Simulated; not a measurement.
# C3H8BO radical: one molecule under many settings, part 2 of 2

Gaussian basis; the settings change from run to run.

### 8 PBEsol/cc-pVDZ

Options: multiplicity 4, atoms shaken by 0.03 Å, a point charge of 2.00 e beside it, D4 dispersion, the search for lower states set to full.

The input, in.yaml:

```yaml
crystal:
  periodic: [false, false, false]
  atoms:
    - {symbol: B, position_ang: [0.815752, 2.227707, 0.360577]}
    - {symbol: O, position_ang: [-0.005954, 1.325386, -0.008213]}
    - {symbol: C, position_ang: [0.261059, -0.104185, 0.103724]}
    - {symbol: C, position_ang: [-0.890150, -0.619492, 1.012158]}
    - {symbol: C, position_ang: [0.289908, -0.811119, -1.209863]}
    - {symbol: H, position_ang: [0.603198, 3.413464, 0.206902]}
    - {symbol: H, position_ang: [1.196075, -0.226638, 0.720164]}
    - {symbol: H, position_ang: [-0.710905, -1.743155, 1.208187]}
    - {symbol: H, position_ang: [-1.861965, -0.526727, 0.454790]}
    - {symbol: H, position_ang: [-0.930730, -0.148891, 1.965254]}
    - {symbol: H, position_ang: [-0.569236, -0.618926, -1.763080]}
    - {symbol: H, position_ang: [1.208627, -0.295606, -1.757763]}
    - {symbol: H, position_ang: [0.497521, -1.863085, -1.123733]}
basis:
  gaussian: {orbitals: cc-pVDZ, point_charges: [{charge: 2.00, position_ang: [4.793, 0.886, 0.388]}]}
magnetization: {spin_polarized: true, initial_magnetization: 3}
hamiltonian: {xc: {name: PBEsol}, dispersion: d4}
scf: {lower_state_search: full}
output: {forces: true}
```

Launch:

```
> dft run in.yaml --threads 2 --pin off --events-out ev --progress --plain --max-ram 31744MiB --backend cpu
```

Log:

```text
Functional definition: PBEsol
  name "PBEsol"
  cite "Perdew et al., Phys. Rev. Lett. 100, 136406 (2008) doi:10.1103/PhysRevLett.100.136406"
  cite "Perdew, Burke & Ernzerhof, Phys. Rev. Lett. 77, 3865 (1996) doi:10.1103/PhysRevLett.77.3865"
  parent pbesol
  exchange = pbesol_x
  correlation = pbesol_c
1293 factors; their error is unknown
mean field evaluation 1: about -5916.4495 eV, gradient 3.9e1 eV
mean field evaluation 2: about -5902.9165 eV, gradient 5.1e1 eV
mean field evaluation 4: about -5924.5304 eV, gradient 1.2e1 eV
mean field evaluation 8: about -5925.2429 eV, gradient 3.1e0 eV
mean field evaluation 16: about -5925.2751 eV, gradient 1.2e-1 eV
mean field evaluation 32: about -5921.6397 eV, gradient 1.4e1 eV
mean field evaluation 64: about -5924.7527 eV, gradient 2.0e0 eV
mean field evaluation 96: about -5918.2627 eV, gradient 1.1e1 eV
mean field evaluation 128: about -5844.2600 eV, gradient 1.1e2 eV
mean field evaluation 160: about -5844.2600 eV, gradient 1.1e2 eV
mean field evaluation 192: about -5916.8198 eV, gradient 3.2e1 eV
mean field evaluation 224: about -5924.8102 eV, gradient 8.5e0 eV
mean field -5925.27526946 eV, -217.7498498568 hartree, gradient 1.6e-5 eV, S^2 3.752858; 12 other end points of the search recorded, 0 dependent functions left out
the calculation of the forces begins
reference -5925.27531141 eV, -217.7498513984 hartree; 21, 18 occupied and 89, 92 virtual orbitals, 1293 factors
Total energy: -5925.35267433 eV, -217.7526944332 hartree
Atom 0 at     0.815752     2.227707     0.360577 Å, force     7.461551     5.227548     3.882170 eV/Å
Atom 1 at    -0.005954     1.325386    -0.008213 Å, force    -6.496368    -8.821965    -2.667943 eV/Å
Atom 2 at     0.261059    -0.104185     0.103724 Å, force     0.447515     1.531170     0.762816 eV/Å
Atom 3 at    -0.890150    -0.619492     1.012158 Å, force    -1.160619    -1.660353    -1.235677 eV/Å
Atom 4 at     0.289908    -0.811119    -1.209863 Å, force     3.492049     1.696148    -0.013303 eV/Å
Atom 5 at     0.603198     3.413464     0.206902 Å, force    -0.068000     0.794441    -0.756073 eV/Å
Atom 6 at     1.196075    -0.226638     0.720164 Å, force     0.167970     0.220788    -0.320149 eV/Å
Atom 7 at    -0.710905    -1.743155     1.208187 Å, force     0.167348     0.965952    -0.470731 eV/Å
Atom 8 at    -1.861965    -0.526727     0.454790 Å, force     0.320518     0.062746     0.373704 eV/Å
Atom 9 at    -0.930730    -0.148891     1.965254 Å, force    -0.027179     1.054882     1.280597 eV/Å
Atom 10 at    -0.569236    -0.618926    -1.763080 Å, force    -2.219074     0.376516    -1.569731 eV/Å
Atom 11 at     1.208627    -0.295606    -1.757763 Å, force    -1.375213    -0.807132     0.490491 eV/Å
Atom 12 at     0.497521    -1.863085    -1.123733 Å, force     0.067729    -1.095594     0.232174 eV/Å
Dipole moment:    -1.127515    -1.283355    -0.157795 e Å
```

Run time: 14 s. Hardware: 2 threads of AMD EPYC 7R13, shared host.

Largest force 11.276 eV/Å, dipole 8.24 D, ⟨S²⟩ 3.753.

### 9 RPA/cc-pVTZ-DK

Set apart from the defaults: restricted open-shell orbitals.

The input, in.yaml:

```yaml
crystal:
  periodic: [false, false, false]
  atoms:
    - {symbol: B, position_ang: [0.828434, 2.239801, 0.372782]}
    - {symbol: O, position_ang: [0.014576, 1.292648, -0.056696]}
    - {symbol: C, position_ang: [0.254274, -0.113737, 0.140518]}
    - {symbol: C, position_ang: [-0.866736, -0.663449, 0.990884]}
    - {symbol: C, position_ang: [0.343445, -0.765789, -1.219120]}
    - {symbol: H, position_ang: [0.592151, 3.403367, 0.189920]}
    - {symbol: H, position_ang: [1.209198, -0.215857, 0.668513]}
    - {symbol: H, position_ang: [-0.722014, -1.732699, 1.159080]}
    - {symbol: H, position_ang: [-1.828352, -0.517830, 0.493247]}
    - {symbol: H, position_ang: [-0.898848, -0.163113, 1.960380]}
    - {symbol: H, position_ang: [-0.589017, -0.624834, -1.770647]}
    - {symbol: H, position_ang: [1.159489, -0.335779, -1.802546]}
    - {symbol: H, position_ang: [0.523703, -1.837430, -1.111415]}
basis:
  gaussian: {orbitals: cc-pVTZ-DK}
magnetization: {spin_polarized: false, initial_magnetization: 1}
hamiltonian: {xc: {name: HF}}
correlation: {method: rpa}
```

Launched as before.

Log:

```text
Functional definition: HF
  name "HF"
  cite "Fock, Z. Phys. 61, 126 (1930) doi:10.1007/BF01340294"
  parent pbe
  exchange = exact_x
  correlation = 0
1487 factors; integrals over basis functions are off by at most 1.0e-3 eV
mean field evaluation 1: about -5926.9801 eV, gradient 3.8e1 eV
mean field evaluation 2: about -5926.9822 eV, gradient 3.8e1 eV
mean field evaluation 4: about -5931.1272 eV, gradient 6.1e0 eV
mean field evaluation 8: about -5931.2391 eV, gradient 9.7e-2 eV
mean field -5931.23920580 eV, -217.9690204748 hartree, gradient 4.6e-6 eV, S^2 0.750000; 0 other end points of the search recorded, 0 dependent functions left out
mean field evaluation 16: about -5931.1375 eV, gradient 4.3e0 eV
5 core orbitals not correlated: weight in the atoms' cores, before any rotation towards them, 1.000 or more for the frozen orbitals, at most 0.000 for the correlated occupied ones
reference -5931.23920580 eV, -217.9690204748 hartree; 15, 14 occupied and 242, 243 virtual orbitals, 1487 factors
Total energy: -5959.33173007 eV, -219.0014016999 hartree
Relativity: scalar
```

Wall time 11 s (2 threads of AMD EPYC 7R13, shared host); peak memory 0.73 GiB.

### 10 B3LYP5/def2-TZVP

Set apart from the defaults: restricted open-shell orbitals.

Changes to in.yaml since step 9:

```diff
@@ -17,5 +17,5 @@
 basis:
-  gaussian: {orbitals: cc-pVTZ-DK}
+  gaussian: {orbitals: def2-TZVP}
 magnetization: {spin_polarized: false, initial_magnetization: 1}
-hamiltonian: {xc: {name: HF}}
-correlation: {method: rpa}
+hamiltonian: {xc: {name: B3LYP5}}
+output: {forces: true}
```

The command is unchanged.

Log:

```text
Functional definition: B3LYP5
  name "B3LYP5"
  cite "Stephens, Devlin, Chabalowski & Frisch, J. Phys. Chem. 98, 11623 (1994) doi:10.1021/j100096a001"
  cite "Becke, Phys. Rev. A 38, 3098 (1988) doi:10.1103/PhysRevA.38.3098"
  cite "Lee, Yang & Parr, Phys. Rev. B 37, 785 (1988) doi:10.1103/PhysRevB.37.785"
  cite "Vosko, Wilk & Nusair, Can. J. Phys. 58, 1200 (1980) doi:10.1139/p80-159"
  parameter a0 = 0.2
  parameter ax = 0.72
  parameter ac = 0.81
  exchange = (1 - a0 - ax)*slater_x + ax*b88_x + a0*exact_x
  correlation = (1 - ac)*vwn5_c + ac*lyp_c
1212 factors; their error is unknown
mean field evaluation 1: about -5951.4136 eV, gradient 7.2e1 eV
mean field evaluation 2: about -5933.5171 eV, gradient 1.1e2 eV
mean field evaluation 4: about -5962.5989 eV, gradient 5.3e0 eV
mean field evaluation 8: about -5962.6640 eV, gradient 1.6e-1 eV
mean field evaluation 16: about -5962.6406 eV, gradient 5.7e-4 eV
mean field -5962.64058886 eV, -219.1230000176 hartree, gradient 5.9e-6 eV, S^2 0.750000; 0 other end points of the search recorded, 0 dependent functions left out
the calculation of the forces begins
reference -5962.64087790 eV, -219.1230106398 hartree; 20, 19 occupied and 183, 184 virtual orbitals, 1212 factors
Total energy: -5962.64087790 eV, -219.1230106398 hartree
Atom 0 at     0.828434     2.239801     0.372782 Å, force    -0.005833     0.253785    -0.016065 eV/Å
Atom 1 at     0.014576     1.292648    -0.056696 Å, force    -0.010448     0.289562    -0.015840 eV/Å
Atom 2 at     0.254274    -0.113737     0.140518 Å, force     0.159533    -0.237917     0.096509 eV/Å
Atom 3 at    -0.866736    -0.663449     0.990884 Å, force    -0.158206    -0.093318     0.142126 eV/Å
Atom 4 at     0.343445    -0.765789    -1.219120 Å, force     0.031514    -0.109202    -0.202784 eV/Å
Atom 5 at     0.592151     3.403367     0.189920 Å, force     0.032049    -0.062061     0.020868 eV/Å
Atom 6 at     1.209198    -0.215857     0.668513 Å, force    -0.035580    -0.008187    -0.019139 eV/Å
Atom 7 at    -0.722014    -1.732699     1.159080 Å, force    -0.013994     0.007530     0.013072 eV/Å
Atom 8 at    -1.828352    -0.517830     0.493247 Å, force     0.001490    -0.007595     0.021374 eV/Å
Atom 9 at    -0.898848    -0.163113     1.960380 Å, force    -0.012380    -0.014906    -0.003998 eV/Å
Atom 10 at    -0.589017    -0.624834    -1.770647 Å, force     0.018524    -0.008799    -0.009741 eV/Å
Atom 11 at     1.159489    -0.335779    -1.802546 Å, force    -0.010269    -0.014859    -0.007032 eV/Å
Atom 12 at     0.523703    -1.837430    -1.111415 Å, force     0.003599     0.005968    -0.019350 eV/Å
Dipole moment:    -0.084320    -0.406843    -0.030437 e Å
```

Run time: 6 s. Hardware: 2 threads of AMD EPYC 7R13, shared host.

Largest force 0.302 eV/Å, dipole 2.00 D.

### 11 The runs in one table

```tsv
level	charge	multiplicity	geometry	functions	energy (eV)	time
SPW92/def2-SVP	0	2	relaxed	110	-5906.045	1.2 s
B3LYP/x2c-TZVPPall	0	2	relaxed	267	-5969.469	21 s
CCSD/def2-SVPD	1	1	shaken	167	-5928.974	2.7 s
B2GP-PLYP/def2-TZVP	0	2	relaxed	203	-5959.601	24 s
BLYP/def2-TZVP	0	2	relaxed	203	-5963.501	3.6 s
SPW92/pcseg-2	-1	1	relaxed	262	-5912.658	25 s
PBEsol/cc-pVDZ	0	4	shaken, point charge	110	-5925.353	14 s
RPA/cc-pVTZ-DK	0	2	relaxed	262	-5959.332	11 s
B3LYP5/def2-TZVP	0	2	relaxed	203	-5962.641	6 s
```

### 12 Summary of results

The summary covers parts 1 to 2.

| quantity | value |
| --- | --- |
| runs | 9 |
| quickest | SPW92/def2-SVP, 1.2 s |
| slowest | SPW92/pcseg-2, 25 s |
| spread of total energies, same state and geometry | 63.4 eV |
| dipole, same state and geometry | 1.99 to 2.22 D |

In words: SPW92/pcseg-2 took 21 times as long as SPW92/def2-SVP. The jobs differ in tasks and options as well as level. The totals spread over 63 eV; they can't be compared across methods or bases. At the PBE0-D4/def2-TZVP geometry and in the same state, the sound runs without point charges leave forces up to 0.91 eV/Å (SPW92/def2-SVP). At that geometry and state the dipole changes by 11 % between the lowest and highest value.
